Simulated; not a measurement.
**C with one C vacancy: a line through a two-coordinate scan**

How does the energy of C with one C vacancy (15 atoms in the cell) vary with shift of C12 across the path, along a normal, at path of C12 from its site (0) to the vacancy (1), 1.534 Å = 0.500?

A COD entry behind a cell of this session may itself be a prediction, so a difference from it is no test against experiment.

Method: DFT PBEsol, scalar-relativistic, plane waves, PAW.

11 further runs of the same task are left out: 11 set aside as unsound or not needed.

## Step 1: The system as given

The structure is hexagonal, space group P6_3/mmc (No. 194). Conventional cell: a = 2.499 Å, b = 2.499 Å, c = 4.161 Å, α = 90.00°, β = 90.00°, γ = 120.00°. C (site symmetry 3m) has 4 C at 1.53 to 1.56 Å as nearest neighbours.

Coordinates:

```cif
data_structure
_symmetry_space_group_name_H-M 'P6_3/mmc'
_symmetry_Int_Tables_number 194
_cell_length_a 2.4987
_cell_length_b 2.4987
_cell_length_c 4.1606
_cell_angle_alpha 90.000
_cell_angle_beta 90.000
_cell_angle_gamma 120.000
_cell_volume 22.50
loop_
_atom_site_label
_atom_site_type_symbol
_atom_site_symmetry_multiplicity
_atom_site_Wyckoff_symbol
_atom_site_fract_x
_atom_site_fract_y
_atom_site_fract_z
_atom_site_occupancy
C1 C 4 f 0.33333 0.66667 0.06280 1
```

This cell was relaxed beforehand with the same method: volume 5.62 Å³/atom, gap on the mesh 3.06 eV.

## Step 2: What is varied

Atoms count from 1 in the order of the input.

An atom moved over a plane that holds its own site and a neighbouring vacancy.

- path of C12 from its site (0) to the vacancy (1), 1.534 Å: 11 values from −0.125 to 1.125
- shift of C12 across the path, along a normal: 9 values from −0.500 to 0.500 Å

Nothing else is relaxed (all other atoms held at the sites of the perfect crystal). Points are written as (first, second).

## Step 3: Point (0.500, −0.500 Å)

The input, input.yaml:

```yaml
crystal:
  lattice:
    - [2.4987060507, 0.0, -4.1605867522]
    - [2.4987060507, 0.0, 4.1605867522]
    - [-2.4987060508, -4.327885833, 0.0]
  atoms:
    - { symbol: C, position: [0.3019331363, 0.3647335303, 0.1666666667] }
    - { symbol: C, position: [0.8019331363, 0.8647335303, 0.6666666667] }
    - { symbol: C, position: [0.3019331363, 0.3647335303, 0.6666666667] }
    - { symbol: C, position: [0.8852664697, 0.4480668637, 0.3333333333] }
    - { symbol: C, position: [0.3852664697, 0.9480668637, 0.3333333333] }
    - { symbol: C, position: [0.8852664697, 0.4480668637, 0.8333333333] }
    - { symbol: C, position: [0.3852664697, 0.9480668637, 0.8333333333] }
    - { symbol: C, position: [0.6147335303, 0.0519331363, 0.1666666667] }
    - { symbol: C, position: [0.1147335303, 0.5519331363, 0.1666666667] }
    - { symbol: C, position: [0.6147335303, 0.0519331363, 0.6666666667] }
    - { symbol: C, position: [0.1147335303, 0.5519331363, 0.6666666667] }
    - { symbol: C, position: [0.6251243667, 0.6825334466, 0.1738207011] }
    - { symbol: C, position: [0.1980668637, 0.1352664697, 0.3333333333] }
    - { symbol: C, position: [0.6980668637, 0.6352664697, 0.8333333333] }
    - { symbol: C, position: [0.1980668637, 0.1352664697, 0.8333333333] }
basis:
  ecutwfc: 420
kpoints:
  mp_grid: { grid: [6, 6, 6] }
hamiltonian:
  xc: pbesol
  pseudopotentials: { kind: paw, paw: { folder: soft_1 } }
scf:
  occupations: { method: gaussian, width: 0.05 }
output:
  forces: true
  stress: true
  eigenvalues: true
  write_density: true
  write_potential: true
  elf: true
  volumetric_format: npy
```

On the command line:

```bash
$ dft run input.yaml --threads 4 --pin off --max-ram 8192MiB --backend cpu --events-out ev --progress --plain --runs-dir out
```

Output, shortened:

```text
Warning: <dir> the record states the generating functional pbe (its physics header spells it `PBE`), which answers neither for hamiltonian.xc's functional nor for the pbesol family's — results may be inconsistent (PPs are generated against a specific XC)
Warning: RAYON_NUM_THREADS=4 ignored (pool sized by the plan → 4); use --threads N
[...]
Pseudopotentials: kind: paw
Pseudopotential: C, paw, valence charge 4, recommended cutoff 420 eV (normal), <dir>
Functional definition: PBEsol
[...]
Crystal: 15 atoms, lattice volume = 89.986 Å³
Basis set: ecut = 420 eV, 1751 PW (Γ), exchange–correlation on 72×72×72 points (8 copies of the dense FFT grid, shifted against one another)
Bands: 45, of which v1, the nominal top of the filled ones, is band 30 counted from 1 (29 counted from 0)
Symmetry: 1 space group operations
Space group: P1 (ITA 1), of the structure as read, at distance tolerance 4.5e-5 Å
k-points: 112 of 216 (time reversal used)
[...]
SCF iter   1: F=—  HF=-3692.792963 eV  |F-HF|=—  |Δ(HF+E_count)|=         —  Δρ=1.24e-1  dr2=1.08e1  ethr=3.10e-3  ⟨swp⟩=6.0  Hψ=20506  notcnv=0  defer=508
[...]
SCF iter   8: F=-3689.025441 eV  HF=-3689.025441 eV  |F-HF|=1.19e-8  |Δ(HF+E_count)|=   1.89e-9  Δρ=4.69e-6  dr2=2.80e-8  ethr=1.67e-10  ⟨swp⟩=17.9  Hψ=40203  notcnv=0
[...]
SCF converged after 8 iterations
Free energy (F): -3689.025441 eV
[...]
E sigma→0 (E₀):  -3689.023937 eV
Entropy (-TS):   -0.003008 eV (-0.201 meV/atom)
Fermi energy:    12.595935 eV
[...]
--- Forces (eV/Å), atoms counted from 1 ---
  atom   1  C     -0.37833184     2.57258645     2.32269474
  atom   2  C      0.22505247    -2.79437862     1.63671074
  atom   3  C     -1.22644616     1.77410170     0.05231472
  atom   4  C      0.20369724     1.26838144    -3.49489852
  atom   5  C     -0.40634147     0.07398805     2.15006136
  atom   6  C      0.13467204    -0.22377615     0.14945721
  atom   7  C     -0.10471283    -0.18143278    -0.69875098
  atom   8  C     -1.93176188    -1.05744379     1.94220304
[...]
--- Stress (GPa, compression-positive) ---
      -21.671475     -17.646930     -16.224286
      -17.646929      -3.961324      -6.800667
      -16.224286      -6.800666       3.017246
  P = ⅓ Tr σ = -7.5385 GPa (-75.385 kbar)
--- Band table (eV; the first three rows and the last of 112) ---
[...]
```

Wall time 13 s (4 threads of Arm Neoverse V2, shared host); peak memory 0.6 GiB.

Density in a lattice plane of the grid's cell (edges 4.85 and 4.85 Å, at 0.167 of the third edge), which holds C.

Ten even steps from '0' (0.14 e/Å³) to '9' (1.78 e/Å³):
```
122111123456777653110001
111111233444555443210000
000112333332334444321000
000123443211235666431000
001235532111357887531000
012567532112478887521000
135898632124798886310000
368998632236899763210001
698898644457876432100124
899998766777643211111246
788888898886421101123456
455578998974210001233444
223468988852100012333332
012358998521000123433211
001357875210001234432100
001356542100012466532000
012344321000135788631000
123333210012468898521000
123332111124688887410000
122221111246898875210001
```
Columns run along the first of these edges and rows up along the second, over one cell in 24 and 20 even steps from the bottom left corner. Atoms in the plane (fractional): C at (0.30, 0.36), C at (0.61, 0.05), C at (0.11, 0.55), C at (0.63, 0.68).

ELF in the same plane.

Ten even steps from '0' (0.04) to '9' (0.92):
```
676554445788755687531135
444444456777667887532224
222234556654568987653222
001246775422478876665310
002578874212577435775200
024688863114662015774100
245556652136751037762001
542013553368874577631124
630016776689987776432356
731269986789986544445678
755799853578753234556788
767998500266521235666788
456775101355211246655665
224664234552001467765432
013677666520013578875310
025788875200125678886300
257887642001344457875200
577775421124542125774102
677664322356630025762114
777654334578731257741125
```
Columns run along the first of these edges and rows up along the second, over one cell in 24 and 20 even steps from the bottom left corner. Atoms in the plane (fractional): C at (0.30, 0.36), C at (0.61, 0.05), C at (0.11, 0.55), C at (0.63, 0.68).

Both are smooth fields of the valence electrons: close to the nuclei they are not physical.

Outside the cores ELF peaks at 0.94 on the C–C line, 0.7 Å from C; 0.81 in the shell around C, 0.7 Å from C; 0.76 beside C, off the lines to its neighbours, 0.6 Å from C.

## Step 4: Point (0.500, −0.375 Å)

input.yaml, as its differences from that of step 3:

```diff
@@ -17,3 +17,3 @@
     - { symbol: C, position: [0.1147335303, 0.5519331363, 0.6666666667] }
-    - { symbol: C, position: [0.6251243667, 0.6825334466, 0.1738207011] }
+    - { symbol: C, position: [0.656343275, 0.6994000849, 0.1928655258] }
     - { symbol: C, position: [0.1980668637, 0.1352664697, 0.3333333333] }
```

On the command line:

```bash
$ dft run input.yaml --threads 4 --pin off --max-ram 8192MiB --backend cpu --events-out ev --progress --plain --runs-dir out
```

Output:

```text
Warning: <dir> the record states the generating functional pbe (its physics header spells it `PBE`), which answers neither for hamiltonian.xc's functional nor for the pbesol family's — results may be inconsistent (PPs are generated against a specific XC)
Warning: RAYON_NUM_THREADS=4 ignored (pool sized by the plan → 4); use --threads N
Engine: dft, aarch64-unknown-linux-gnu
[... 3 set-up lines as earlier in the session ...]
  exchange = pbesol_x
  correlation = pbesol_c
Crystal: 15 atoms, lattice volume = 89.986 Å³
Basis set: ecut = 420 eV, 1751 PW (Γ), exchange–correlation on 72×72×72 points (8 copies of the dense FFT grid, shifted against one another)
Bands: 45, of which v1, the nominal top of the filled ones, is band 30 counted from 1 (29 counted from 0)
[... 2 set-up lines as earlier in the session ...]
k-points: 112 of 216 (time reversal used)
Non-local potential: C, projectors of the file, l = 0: 2, l = 1: 2, l = 2: 1
PAW form: soft (Blöchl's): semilocal exchange-correlation on the pseudo side does not see the compensation charge
PAW frozen core: C, regenerated for the run's functional, and the local potential with it (the file was generated under x = pbe(κ = 0.804, μ = 0.2195149727645171), c = pbe(β = 0.06672455060314922))
PAW one-centre angular grid: C, 110 points (default); XC on 64 Gauss nodes
Initial density: superposition of atomic densities (chi_scale 0.1, normalization cell)
Initial wavefunctions: pseudopotential atomic-orbital guess
Functional: x = pbesol(κ = 0.804, μ = 0.12345679012345678), c = pbesol(β = 0.046)
SCF iter   1: F=—  HF=-3693.389667 eV  |F-HF|=—  |Δ(HF+E_count)|=         —  Δρ=1.24e-1  dr2=1.08e1  ethr=3.10e-3  ⟨swp⟩=5.9  Hψ=20471  notcnv=0  defer=505
preconditioner: auto → Kerker (q_TF=auto, 2.550 Å⁻¹)  [metal: Δε(μ)=0.003 eV  Ē_g=15.648 eV  σ=0.050 eV  W_gap=0.03  n_scr=18 (ndim 8)  ℏωp=30.3 eV  f_vac=0.000  D(μ)=1.67/eV (n_scr^D=12)]
SCF iter   2: F=—  HF=-3690.942721 eV  |F-HF|=—  |Δ(HF+E_count)|=    2.45e0  Δρ=7.12e-2  dr2=3.55e0  ethr=3.10e-3  ⟨swp⟩=2.5  Hψ=9244  notcnv=0  defer=1115
SCF iter   3: F=—  HF=-3689.632410 eV  |F-HF|=—  |Δ(HF+E_count)|=    1.31e0  Δρ=1.17e-2  dr2=1.16e-1  ethr=3.10e-3  ⟨swp⟩=2.3  Hψ=7885  notcnv=0  defer=1115
SCF iter   4: F=—  HF=-3689.624444 eV  |F-HF|=—  |Δ(HF+E_count)|=   7.97e-3  Δρ=4.22e-3  dr2=1.04e-2  ethr=1.93e-4  ⟨swp⟩=3.1  Hψ=9118  notcnv=0  defer=1121
SCF iter   5: F=—  HF=-3689.629388 eV  |F-HF|=—  |Δ(HF+E_count)|=   4.94e-3  Δρ=8.38e-4  dr2=5.67e-4  ethr=1.73e-5  ⟨swp⟩=2.6  Hψ=7212  notcnv=0  defer=1121
SCF iter   6: F=—  HF=-3689.629586 eV  |F-HF|=—  |Δ(HF+E_count)|=   1.98e-4  Δρ=2.89e-4  dr2=8.46e-5  ethr=9.45e-7  ⟨swp⟩=2.3  Hψ=6573  notcnv=0  defer=1121
SCF iter   7: F=—  HF=-3689.629583 eV  |F-HF|=—  |Δ(HF+E_count)|=   3.32e-6  Δρ=9.35e-5  dr2=9.91e-6  ethr=1.41e-7  ⟨swp⟩=2.2  Hψ=6480  notcnv=0  defer=1121
SCF iter   8: F=—  HF=-3689.629583 eV  |F-HF|=—  |Δ(HF+E_count)|=   3.19e-7  Δρ=2.90e-5  dr2=9.63e-7  ethr=1.65e-8  ⟨swp⟩=2.6  Hψ=6918  notcnv=0  defer=1121
SCF iter   9: F=-3689.629582 eV  HF=-3689.629583 eV  |F-HF|=4.72e-8  |Δ(HF+E_count)|=   1.24e-7  Δρ=7.53e-6  dr2=8.69e-8  ethr=1.67e-10  ⟨swp⟩=18.1  Hψ=40380  notcnv=0
SCF 1 converged in 9 iterations: F = -3689.629582 eV  dr2 = 8.69e-8
SCF converged after 9 iterations
Free energy (F): -3689.629582 eV
Harris-Foulkes:  -3689.629583 eV  (|F-HF|=4.72e-8)
Internal energy: -3689.627110 eV  (E = F + TS)
E sigma→0 (E₀):  -3689.628346 eV
Entropy (-TS):   -0.002473 eV (-0.165 meV/atom)
Fermi energy:    12.561057 eV
--- Per-component energies (eV) ---
  E_band       = 222.566582
  E_kinetic    = 1314.805465
  E_local      = -887.548405  (includes V_loc(G=0)·N_el)
  E_nonlocal   = 348.208871
  E_hartree    = 215.248833
  E_xc         = -703.025707
  E_vxc        = -870.356425  (∫ρ·V_xc dr)
  E_paw        = -1437.725380  (= ΣΔE_a)
  E_vpaw       = -113.039521  (= ΣTr[D̂ρ^β])
  E_aug_tail   = 0.000275  (compensation charges beyond the density's cutoff)
  E_ewald      = -2539.907568
  E_core_change = 0.316507  (= ΣΔE_core)
  E_smearing   = -0.002473  (= −TS)
  E_closure    = 0.000000  (closes the sum)
  Σ components = -3689.629582   (vs F -3689.629582, Δ=0.00e0)
--- Forces (eV/Å), atoms counted from 1 ---
  atom   1  C     -0.17997764     2.47181519     2.19276993
  atom   2  C      0.46477642    -2.63945595     1.71493131
  atom   3  C     -1.05797631     1.37912500    -0.00870884
  atom   4  C      0.39437694     1.45662663    -3.27529290
  atom   5  C     -0.36773395     0.15215201     1.78214284
  atom   6  C      0.14437954    -0.17130182     0.13563882
  atom   7  C     -0.11467652    -0.17187270    -0.82232368
  atom   8  C     -1.68997478    -1.24887646     2.03887295
  atom   9  C     -1.00396996    -0.08963557     0.74820296
  atom  10  C     -0.05571386     0.04700946    -0.24262094
  atom  11  C      0.11599170     0.22386000     1.29594196
  atom  12  C      2.43343044    -2.43491199    -2.07767123
  atom  13  C      3.12966716    -2.08574692    -1.90247714
  atom  14  C     -1.40600797     1.74108046    -1.63411444
  atom  15  C     -0.80653969     1.37002963     0.05470054
  max |Σ_I F_I| component: 1.03e-4 eV/Å
--- Stress (GPa, compression-positive) ---
      -24.870069     -17.396518     -16.237586
      -17.396518      -6.032368      -7.854869
      -16.237586      -7.854868       1.277690
  P = ⅓ Tr σ = -9.8749 GPa (-98.749 kbar)
--- Band table (eV; the first three rows and the last of 112) ---
  k-point 0: bands = ["-8.7447", "-3.6439", "-3.1456", "-2.3064", "-2.1827", "-2.1512", "-1.2689", "-0.9123", "-0.6283", "-0.3614", "-0.1623", "0.6226", "1.4213", "3.0131", "3.9270", "4.4946", "6.5974", "7.0867", "7.5285", "7.6055", "7.8541", "7.8882", "8.5731", "9.4435", "9.6938", "10.1878", "10.5413", "10.9796", "11.5367", "14.3701", "14.9132", "15.3270", "16.6493", "16.9487", "17.5584", "18.2572", "18.3727", "18.6120", "18.7411", "18.9350", "19.2868", "19.4263", "20.2448", "20.4532", "20.9713"]
  k-point 1: bands = ["-8.5798", "-4.6228", "-3.1008", "-2.5443", "-2.4686", "-1.8448", "-1.3579", "-0.6013", "-0.1793", "0.1653", "0.3719", "0.6139", "1.6979", "2.7569", "3.8027", "5.2141", "6.6483", "6.8679", "6.9435", "7.5132", "7.6876", "7.8534", "8.2469", "9.2029", "9.5586", "10.0774", "10.1832", "10.6242", "11.2790", "14.1556", "14.3570", "15.2875", "16.7606", "17.1325", "17.8258", "18.4340", "18.7394", "18.9712", "19.2798", "19.4089", "19.7769", "19.8409", "20.3255", "20.9114", "21.2666"]
  k-point 2: bands = ["-8.1020", "-5.9599", "-2.9474", "-2.8310", "-2.7432", "-2.1420", "-1.4982", "-0.1712", "-0.0509", "1.0692", "1.2478", "1.5233", "2.5831", "3.0895", "3.8082", "5.4516", "5.5486", "6.0531", "6.5551", "7.3054", "7.3798", "7.7637", "8.3061", "8.6532", "9.0931", "9.3254", "10.1221", "10.5532", "10.9554", "12.6675", "13.9670", "15.3648", "16.7273", "17.3677", "18.0981", "19.1194", "19.3888", "19.7041", "19.8137", "19.8970", "20.3605", "21.3013", "21.5355", "21.7984", "22.0299"]
  k-point 111: bands = ["-6.0278", "-5.9266", "-5.7353", "-4.8903", "-3.8328", "-3.4817", "0.5066", "0.6138", "1.2258", "1.7939", "3.2754", "3.4800", "3.9296", "4.1971", "5.3464", "5.4026", "5.5352", "5.8243", "6.1695", "6.8255", "6.9040", "7.1331", "7.4218", "7.6566", "8.7489", "8.8077", "8.8875", "9.2036", "9.7853", "10.8496", "11.0347", "14.5471", "16.6925", "17.5487", "17.6798", "18.7194", "19.0090", "19.4657", "20.7036", "20.8567", "22.2331", "22.4831", "22.6149", "22.7066", "23.1621"]
```

Wall time 15 s (4 threads of Arm Neoverse V2, shared host); peak memory 0.6 GiB.

Density in a lattice plane of the grid's cell (edges 4.85 and 4.85 Å, at 0.167 of the third edge), which holds C.

Ten even steps from ' ' (0.14 e/Å³) to '@' (1.79 e/Å³):
```
....::........::::--++**######**++--::..      ..
............::----======++++++====--::....    ..
        ..::----------::::----======--::....    
      ..::--====--::......::==******++--::..    
    ..::--++==--::..  ..::==**%%%%##**==::..    
  ..::==**##++--::..  ..--**%%%%%%%%**--..      
..--++%%@@%%**--......::++%%@@%%%%##==::..      
--**%%@@@@%%**--::::::==**%%%%%%**==::..      ..
**@@%%%%@@%%**==----==++******==--::........::==
%%@@@@@@@@%%##**********++==--::..........::==**
##%%%%%%%%%%@@@@%%%%##++--::..    ....::----++**
====++++**%%@@@@%%%%##==::..      ..::----======
::::--==**%%@@%%%%##++::..      ..::--------::::
  ....--++%%@@@@%%++::..      ..::--==----::....
    ..--++##%%##++::..      ..::--====--::..    
    ..--++**++==::..      ..::==****++--::      
  ..::--====--::..      ..--++##%%%%**--..      
  ::--------::..    ..::==**##%%@@%%++::..      
..::------::....  ..::==**%%%%%%%%##==..        
..::::::::........::==**%%@@%%%%##++::..      ..
```
Columns run along the first of these edges and rows up along the second, over one cell in 24 and 20 even steps from the bottom left corner. Atoms in the plane (fractional): C at (0.30, 0.36), C at (0.61, 0.05), C at (0.11, 0.55), C at (0.66, 0.70).

ELF in the same plane.

Ten even steps from '0' (0.04) to '9' (0.92):
```
666554445788755687531134
444444456777667887543233
222234556655568887654322
001256775422368876666421
002578874212477533676310
024688863113674113775200
245556653125763136763101
542013654357986567742113
630016876679987776532356
731269986689986544444678
755799963478753334556788
767898510266521235556788
456775101355211246655665
224664224552001467765432
014677666520013578875310
025788874200125688876300
257887642001344457875200
467776421124542125774102
677664322356630025762013
777654334578731257741125
```
Columns run along the first of these edges and rows up along the second, over one cell in 24 and 20 even steps from the bottom left corner. Atoms in the plane (fractional): C at (0.30, 0.36), C at (0.61, 0.05), C at (0.11, 0.55), C at (0.66, 0.70).

Both are smooth fields of the valence electrons: close to the nuclei they are not physical.

Outside the cores ELF peaks at 0.94 on the C–C line, 0.7 Å from C; 0.81 in the shell around C, 0.7 Å from C; 0.76 beside C, off the lines to its neighbours, 0.7 Å from C.

## Step 5: Variant: xc rpbe, pseudopotentials.kind nc, ecutwfc left out, folder left out

input.yaml, as its differences from that of step 4:

```diff
@@ -21,4 +21,2 @@
     - { symbol: C, position: [0.1980668637, 0.1352664697, 0.8333333333] }
-basis:
-  ecutwfc: 420
 kpoints:
@@ -26,4 +24,4 @@
 hamiltonian:
-  xc: pbesol
-  pseudopotentials: { kind: paw, paw: { folder: soft_1 } }
+  xc: rpbe
+  pseudopotentials: { kind: nc }
 scf:
@@ -32,7 +30,3 @@
   forces: true
+  eigenvalues: true
   stress: true
-  eigenvalues: true
-  write_density: true
-  write_potential: true
-  elf: true
-  volumetric_format: npy
```

On the command line:

```bash
$ dft run input.yaml --threads 4 --pin off --max-ram 8192MiB --backend cpu --events-out ev --progress --plain --runs-dir out
```

Output, shortened:

```text
Warning: RAYON_NUM_THREADS=4 ignored (pool sized by the plan → 4); use --threads N
[...]
Pseudopotentials: kind: nc
Pseudopotential: C, nc, valence charge 4, recommended cutoff 1115.666836 eV (normal), C.nc.paw
Functional definition: RPBE
[...]
Crystal: 15 atoms, lattice volume = 89.986 Å³
Basis set: ecut = 1115.666836 eV, 7605 PW (Γ), exchange–correlation on 108×108×120 points (8 copies of the dense FFT grid, shifted against one another)
Bands: 45, of which v1, the nominal top of the filled ones, is band 30 counted from 1 (29 counted from 0)
[... 2 set-up lines as earlier in the session ...]
k-points: 112 of 216 (time reversal used)
[...]
SCF iter   1: F=—  HF=-2453.208813 eV  |F-HF|=—  |Δ(HF+E_count)|=         —  Δρ=1.30e-1  dr2=1.19e1  ethr=3.10e-3  ⟨swp⟩=6.1  Hψ=24920  notcnv=0  defer=468
[...]
SCF iter  10: F=-2449.320697 eV  HF=-2449.320697 eV  |F-HF|=3.34e-9  |Δ(HF+E_count)|=   2.46e-8  Δρ=3.33e-6  dr2=1.01e-8  ethr=1.67e-10  ⟨swp⟩=16.5  Hψ=34559  notcnv=0
[...]
SCF converged after 10 iterations
Free energy (F): -2449.320697 eV
[...]
E sigma→0 (E₀):  -2449.319452 eV
Entropy (-TS):   -0.002491 eV (-0.166 meV/atom)
Fermi energy:    12.643445 eV
[...]
--- Forces (eV/Å), atoms counted from 1 ---
  atom   1  C     -0.20195435     2.54544280     2.22464824
  atom   2  C      0.48265112    -2.73560724     1.74506942
  atom   3  C     -1.05281472     1.40886716    -0.01371219
  atom   4  C      0.40124312     1.47230811    -3.39161813
  atom   5  C     -0.36351324     0.15406651     1.77403637
  atom   6  C      0.14296031    -0.16920149     0.14160498
  atom   7  C     -0.10972521    -0.16967678    -0.83926252
  atom   8  C     -1.72875524    -1.27040306     2.13261042
[...]
--- Stress (GPa, compression-positive) ---
      -16.584853     -17.769849     -16.510560
      -17.769849       2.715796      -7.952911
      -16.510560      -7.952911       9.492244
  P = ⅓ Tr σ = -1.4589 GPa (-14.589 kbar)
--- Band table (eV; the first three rows and the last of 112) ---
[...]
```

Run time: 33 s. Hardware: 4 threads of Arm Neoverse V2, shared host; peak memory 1.3 GiB.

| run | ending | energy change | pressure (GPa) | gap (eV) | force (eV/Å) | cycles | time |
| --- | --- | --- | --- | --- | --- | --- | --- |
| step 4 | converged | - | -9.9 | 0.00 | 4.21 | 9 | 15 s |
| variant | converged | not comparable | -1.5 | 0.00 | 4.33 | 10 | 33 s |

After a change of functional and potentials the difference of the totals has no physical meaning; the pressure goes from -9.9 to -1.5 GPa and the largest force goes from 4.21 to 4.33 eV/Å. The cutoff changed too.

(Continued in part 2 of 2.)
